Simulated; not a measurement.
# WS2: energies, forces and stress near the listed structure, part 2 of 2

Aim: see how energy, forces, stress and gap of WS2 answer to random distortions, further strains and shifts, distortions that keep the symmetry. Nothing is relaxed unless a step says so.

DFT PBE, scalar-relativistic, plane waves, PAW. Earlier steps stand in the parts before.

## Step 6: A random distortion, cell strained

The COD entry's cell or inner coordinates are ideal or old and differ from later refinements, so a difference from it is no clean test against experiment.

What differs from the listed cell: strain xx, yy, zz, yz, xz, xy = +1.5, +1.5, +1.1, -0.5, -0.2, +0.2 %; atoms moved by 0.10 Å root mean square, at most 0.15 Å.

input.yaml reads:

```yaml
crystal:
  lattice:
    - [3.2272544554, 0.0061691994, -0.0070913992]
    - [-1.6082845444, 2.7924331541, -0.0102241028]
    - [-0.027875, -0.0625, 12.638]
  atoms:
    - { symbol: W, position: [0.3057651859, 0.614222196, 0.2541928] }
    - { symbol: W, position: [0.653303858, 0.324607718, 0.7530048] }
    - { symbol: S, position: [0.331716056, 0.6599163883, 0.6158608] }
    - { symbol: S, position: [0.6683989448, 0.3465651862, 0.1173816] }
    - { symbol: S, position: [0.369663301, 0.6899240809, 0.885092] }
    - { symbol: S, position: [0.6711526543, 0.3647644306, 0.3744672] }
basis:
  ecutwfc: 420
kpoints:
  mp_grid: { grid: [12, 12, 4] }
hamiltonian:
  xc: pbe
scf:
  occupations: { method: gaussian, width: 0.02 }
output:
  forces: true
  stress: true
  eigenvalues: true
  populations: true
```

The log of the run, cut to the lines that bear on the results:

```text
Warning: RAYON_NUM_THREADS=1 ignored (pool sized by the plan → 1); use --threads N
[...]
Pseudopotentials: kind: paw
Pseudopotential: W, paw, valence charge 14, recommended cutoff 420 eV (normal), W.paw
Pseudopotential: S, paw, valence charge 6, recommended cutoff 420 eV (normal), S.paw
Functional definition: PBE
[...]
Crystal: 6 atoms, lattice volume = 114.014 Å³
Basis set: ecut = 420 eV, 2277 PW (Γ), exchange–correlation on 48×48×180 points (8 copies of the dense FFT grid, shifted against one another)
Bands: 32, of which v1, the nominal top of the filled ones, is band 26 counted from 1 (25 counted from 0)
Symmetry: 1 space group operations
Space group: P1 (ITA 1), of the structure as read, at distance tolerance 4.8e-5 Å
k-points: 292 of 576 (time reversal used)
[...]
SCF converged after 8 iterations
Free energy (F): -24381.724461 eV
[...]
E sigma→0 (E₀):  -24381.724461 eV
Fermi energy:    10.845215 eV
[...]
--- Forces (eV/Å), atoms counted from 1 ---
  atom   1  W     -0.51057407     3.36711681    -2.92706046
  atom   2  W      0.99971556     0.67613613    -0.80410427
  atom   3  S     -0.30240588    -0.14809465     2.68212057
  atom   4  S      0.00595109    -1.28152772     2.16417410
  atom   5  S     -0.70543822    -0.53734039    -1.91740575
  atom   6  S      0.51275210    -2.07627661     0.80229020
[...]
--- Stress (GPa, compression-positive) ---
       -5.350722      -0.768467       0.272720
       -0.768467      -8.011306      -1.938122
        0.272720      -1.938122     -11.843407
  P = ⅓ Tr σ = -8.4018 GPa (-84.018 kbar)
--- Band table (eV; the first three rows and the last of 292) ---
[...]
--- Löwdin populations: 6 sites ---
  site symbol       q [e]
     0      W     13.4953
     1      W     13.4562
     2      S      6.1727
     3      S      6.1664
     4      S      6.1529
     5      S      6.1048
  spilling = 0.008686 (of n_electrons = 52.000000)
```

It took 71 s on 1 thread of an x86-64 CPU, shared host; peak memory 0.97 GiB.

By site:

| atom | Löwdin electrons |
| --- | --- |
| W1 | 13.50 |
| W2 | 13.46 |
| S3 | 6.17 |
| S4 | 6.17 |
| S5 | 6.15 |
| S6 | 6.10 |

The Löwdin counts miss 0.45 of the 52 electrons, which the atomic orbitals do not span, so they are no charges.

## Step 7: A distortion that keeps the symmetry

What differs from the listed cell: strain xx, yy, zz, yz, xz, xy = -3.7, -3.7, -2.2, +0.0, +0.0, +0.0 %; atoms moved by 0.15 Å root mean square, at most 0.18 Å.

input.yaml reads:

```yaml
crystal:
  lattice:
    - [3.062848473, 0.0, 0.0]
    - [-1.5314242365, 2.6525045855, 0.0]
    - [0.0, 0.0, 12.227]
  atoms:
    - { symbol: W, position: [0.3333333333, 0.6666666667, 0.25] }
    - { symbol: W, position: [0.6666666667, 0.3333333333, 0.75] }
    - { symbol: S, position: [0.3333333333, 0.6666666667, 0.6346969385] }
    - { symbol: S, position: [0.6666666667, 0.3333333333, 0.1346969385] }
    - { symbol: S, position: [0.3333333333, 0.6666666667, 0.8653030615] }
    - { symbol: S, position: [0.6666666667, 0.3333333333, 0.3653030615] }
basis:
  ecutwfc: 420
kpoints:
  mp_grid: { grid: [12, 12, 4] }
hamiltonian:
  xc: pbe
scf:
  occupations: { method: gaussian, width: 0.02 }
output:
  forces: true
  stress: true
  eigenvalues: true
  populations: true
```

The log of the run, cut to the lines that bear on the results:

```text
Warning: RAYON_NUM_THREADS=1 ignored (pool sized by the plan → 1); use --threads N
[...]
Pseudopotentials: kind: paw
Pseudopotential: W, paw, valence charge 14, recommended cutoff 420 eV (normal), W.paw
Pseudopotential: S, paw, valence charge 6, recommended cutoff 420 eV (normal), S.paw
Functional definition: PBE
[...]
Crystal: 6 atoms, lattice volume = 99.335 Å³
Basis set: ecut = 420 eV, 1913 PW (Γ), exchange–correlation on 48×48×180 points (8 copies of the dense FFT grid, shifted against one another)
Bands: 32, of which v1, the nominal top of the filled ones, is band 26 counted from 1 (25 counted from 0)
Symmetry: 24 space group operations
Space group: P63/mmc (ITA 194), of the structure as read, at distance tolerance 4.6e-5 Å
k-points: 57 of 576
[...]
SCF iter   1: F=—  HF=-24380.416119 eV  |F-HF|=—  |Δ(HF+E_count)|=         —  Δρ=7.02e-3  dr2=3.05e-2  ethr=1.77e-3  ⟨swp⟩=8.4  Hψ=9278  notcnv=0
[...]
SCF converged after 6 iterations
Free energy (F): -24380.417112 eV
[...]
E sigma→0 (E₀):  -24380.417112 eV
Fermi energy:    13.472614 eV
[...]
--- Forces (eV/Å), atoms counted from 1 ---
  atom   1  W      0.00000000     0.00000000     0.00000000
  atom   2  W     -0.00000000    -0.00000000    -0.00000000
  atom   3  S      0.00000000    -0.00000000    -5.38393306
  atom   4  S      0.00000000    -0.00000000    -5.38393306
  atom   5  S      0.00000000     0.00000000     5.38393306
  atom   6  S      0.00000000     0.00000000     5.38393306
[...]
--- Stress (GPa, compression-positive) ---
       35.777515       0.000000      -0.000000
        0.000000      35.777515       0.000000
       -0.000000       0.000000      50.972127
  P = ⅓ Tr σ = 40.8424 GPa (408.424 kbar)
--- Band table (eV; the first three rows and the last of 57) ---
[...]
--- Löwdin populations: 6 sites ---
  site symbol       q [e]
     0      W     13.7021
     1      W     13.7021
     2      S      6.0154
     3      S      6.0154
     4      S      6.0154
     5      S      6.0154
  spilling = 0.010270 (of n_electrons = 52.000000)
```

Run time: 8.2 s. Hardware: 1 thread of an x86-64 CPU, shared host; peak memory 0.49 GiB.

Per atom:

| atom | Löwdin electrons |
| --- | --- |
| W1 | 13.70 |
| W2 | 13.70 |
| S3 | 6.02 |
| S4 | 6.02 |
| S5 | 6.02 |
| S6 | 6.02 |

The Löwdin counts miss 0.53 of the 52 electrons, which the atomic orbitals do not span, so they are no charges.

## Step 8: A distortion that keeps the symmetry

The change: strain xx, yy, zz, yz, xz, xy = +0.2, +0.2, -5.8, +0.0, +0.0, +0.0 %; atoms moved by 0.03 Å root mean square, at most 0.04 Å.

input.yaml reads:

```yaml
crystal:
  lattice:
    - [3.18496046, 0.0, 0.0]
    - [-1.59248023, 2.7582566684, 0.0]
    - [0.0, 0.0, 11.7695]
  atoms:
    - { symbol: W, position: [0.3333333333, 0.6666666667, 0.25] }
    - { symbol: W, position: [0.6666666667, 0.3333333333, 0.75] }
    - { symbol: S, position: [0.3333333333, 0.6666666667, 0.6170606123] }
    - { symbol: S, position: [0.6666666667, 0.3333333333, 0.1170606123] }
    - { symbol: S, position: [0.3333333333, 0.6666666667, 0.8829393877] }
    - { symbol: S, position: [0.6666666667, 0.3333333333, 0.3829393877] }
basis:
  ecutwfc: 420
kpoints:
  mp_grid: { grid: [12, 12, 4] }
hamiltonian:
  xc: pbe
scf:
  occupations: { method: gaussian, width: 0.02 }
output:
  forces: true
  stress: true
  eigenvalues: true
```

The log of the run, cut to the lines that bear on the results:

```text
Warning: RAYON_NUM_THREADS=1 ignored (pool sized by the plan → 1); use --threads N
[...]
Pseudopotentials: kind: paw
Pseudopotential: W, paw, valence charge 14, recommended cutoff 420 eV (normal), W.paw
Pseudopotential: S, paw, valence charge 6, recommended cutoff 420 eV (normal), S.paw
Functional definition: PBE
[...]
Crystal: 6 atoms, lattice volume = 103.394 Å³
Basis set: ecut = 420 eV, 2055 PW (Γ), exchange–correlation on 48×48×160 points (8 copies of the dense FFT grid, shifted against one another)
Bands: 32, of which v1, the nominal top of the filled ones, is band 26 counted from 1 (25 counted from 0)
Symmetry: 24 space group operations
Space group: P63/mmc (ITA 194), of the structure as read, at distance tolerance 4.7e-5 Å
k-points: 57 of 576
[...]
SCF iter   1: F=—  HF=-24382.622537 eV  |F-HF|=—  |Δ(HF+E_count)|=         —  Δρ=4.95e-3  dr2=8.63e-3  ethr=1.77e-3  ⟨swp⟩=6.4  Hψ=8600  notcnv=0
[...]
SCF iter   7: F=-24382.633246 eV  HF=-24382.633246 eV  |F-HF|=5.07e-9  |Δ(HF+E_count)|=   1.38e-7  Δρ=1.86e-6  dr2=2.73e-9  ethr=1.92e-10  ⟨swp⟩=8.6  Hψ=7380  notcnv=0
[...]
SCF converged after 7 iterations
Free energy (F): -24382.633246 eV
[...]
E sigma→0 (E₀):  -24382.633246 eV
Fermi energy:    12.824008 eV
[...]
--- Forces (eV/Å), atoms counted from 1 ---
  atom   1  W      0.00000000     0.00000000     0.00000000
  atom   2  W      0.00000000    -0.00000000     0.00000000
  atom   3  S      0.00000000     0.00000000     0.14154798
  atom   4  S     -0.00000000    -0.00000000     0.14154798
  atom   5  S      0.00000000     0.00000000    -0.14154798
  atom   6  S     -0.00000000    -0.00000000    -0.14154798
[...]
--- Stress (GPa, compression-positive) ---
        1.279179       0.000000       0.000000
        0.000000       1.279179       0.000000
        0.000000       0.000000       5.613393
  P = ⅓ Tr σ = 2.7239 GPa (27.239 kbar)
--- Band table (eV; the first three rows and the last of 57) ---
[...]
```

It took 9.2 s on 1 thread of an x86-64 CPU, shared host; peak memory 0.5 GiB.

## Step 9: Summary of results

This closing draws on all 2 parts.

| step | case | energy (meV/atom) | pressure (GPa) | largest force (eV/Å) | gap on the mesh (eV) |
| --- | --- | --- | --- | --- | --- |
|  | listed cell, run earlier | 0 | -3.7 | 1.06 | 0.99 |
| 2 | a change within a subgroup | +105.5 | -10.3 | 2.53 | 0.74 |
| 3 | a change within a subgroup | +401.9 | 31.2 | 7.25 | 0.85 |
| 4 | a change within the space group | +107.8 | 20.1 | 2.39 | 0.40 |
| 5 | a change within a subgroup | +412.8 | 15.6 | 9.98 | 0.00 |
| 6 | a random distortion, cell strained | +159.3 | -8.4 | 4.49 | 0.81 |
| 7 | a distortion that keeps the symmetry | +377.2 | 40.8 | 5.38 | 0.39 |
| 8 | a distortion that keeps the symmetry | +7.8 | 2.7 | 0.14 | 0.73 |

Energies are counted from the listed cell, with the smearing taken to zero. A gap of 0.00 means none on the mesh at this level.

**Reading.** At the listed geometry the pressure is -3.7 GPa and the largest force 1.06 eV/Å: not this functional's equilibrium. The comparable points lie above the listed cell. The costliest is step 5, at 413 meV/atom. Among the distorted cells of the listed formula and level the largest force, 9.98 eV/Å, acts on W1 in step 5. Among the distorted cells of the listed formula and level the gap runs from none (metal) to 0.85 eV. These runs have no spin-orbit coupling; with W it would split and shift bands.

These are semilocal Kohn-Sham gaps, which aren't the measured quantity. Such gaps usually fall short of the measured ones.
